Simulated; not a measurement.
# ScPd (Pm-3m): supercell folding check from a Python script

A script is to give a supercell folding check; the system is ScPd (Pm-3m).

Program: an electronic-structure code through its Python package. Level of theory: DFT PBEsol, plane waves, PAW. These are calculated values, not measurements.

## (1) Starting point

It takes space group Pm-3m (No. 221, cubic). Conventional cell: a = 3.283 Å, b = 3.283 Å, c = 3.283 Å, α = 90.00°, β = 90.00°, γ = 90.00°. Sc (site symmetry m-3m) is surrounded by 8 Pd at 2.84 Å. Pd (site symmetry m-3m) has 8 Sc at 2.84 Å as nearest neighbours.

Input file scpd.xyz:

```xyz
2
Lattice="3.283 0.0 0.0 0.0 3.283 0.0 0.0 0.0 3.283" Properties=species:S:1:pos:R:3 pbc="T T T"
Sc    1.64150000    1.64150000    1.64150000
Pd    0.00000000    0.00000000    0.00000000
```

## (2) Script

Input file fold_scpd.py:

```python
"""A supercell of ScPd must give the energy of the small cell."""

import dft as az
from tabulate import tabulate

cell = az.Crystal.from_extxyz("scpd.xyz")

# the mesh shrinks as the cell grows, so that all cells sample the same points
mesh = (6, 6, 6)
rows = []
for repeats in [(1, 1, 1), (2, 1, 1)]:
    setup = (
        cell.supercell(*repeats).calculation()
        .functional("pbesol")
        .basis(550)
        .occupations("Marzari-Vanderbilt")
        .kpoints(*(k // n for k, n in zip(mesh, repeats)))
    )
    rep = setup.run(threads=1, pin="off").report
    n = len(rep["lattice"]["sites"])
    rows.append((repeats, n, rep["free_energy_ev"] / n, rep["fermi_energy_ev"], rep["n_kpoints"], rep["n_symmetry_ops"]))
print(tabulate(rows, headers=["repeats", "atoms", "F/atom eV", "Fermi level eV", "k-points", "symmetry operations"], floatfmt=".4f", tablefmt="simple"))
```

## (3) Launch

Launch:

```
$ python fold_scpd.py
```

Log:

```text
repeats      atoms    F/atom eV    Fermi level eV    k-points    symmetry operations
---------  -------  -----------  ----------------  ----------  ---------------------
(1, 1, 1)        2   -4509.9377           15.4388          20                     48
(2, 1, 1)        4   -4509.9377           15.4388          20                     32
```

It took 2.3 s on 1 thread of Intel Xeon 6975P-C (Granite Rapids), shared host; peak memory 0.45 GiB.

## (4) What the script built

Run 2 starts from these 4 atoms:

```xyz
4
Lattice="6.566 0.000 0.000 0.000 3.283 0.000 0.000 0.000 3.283" Properties=species:S:1:pos:R:3 pbc="T T T"
Sc    1.641    1.641    1.641
Pd    0.000    0.000    0.000
Sc    4.925    1.641    1.641
Pd    3.283    0.000    0.000
```

## (5) What each run gave

From the records of these 2 runs:

| run | system | k mesh | energy from run 1 (meV/atom) | SCF cycles | CPU time (s) |
| --- | --- | --- | --- | --- | --- |
| 1 | ScPd (2 atoms) | [6, 6, 6] | 0.00 | 6 | 0.5 |
| 2 | ScPd (4 atoms) | [3, 6, 6] | 0.00 | 6 | 1.3 |

Energies are free energies F = E - TS of the smeared occupations. 

## (6) Outcome

| quantity | value |
| --- | --- |
| runs compared | 2 |
| largest difference per atom | 0.000 meV |

Cells and meshes that sample the same points give the same energy per atom. Caveats:
- Absolute energies stand on the zero of these potentials, so only differences at equal settings mean something.
- Spin is left out of this run.
- For a metal this k-point mesh is coarse: forces and stresses can move by several per cent on a finer one, and energies by some meV an atom.
- The structure is a deposited one; the phase is the one named, whichever is stable at ambient conditions.
- The count of operations in a supercell holds its pure translations too, and an uneven repeat lowers the point group.
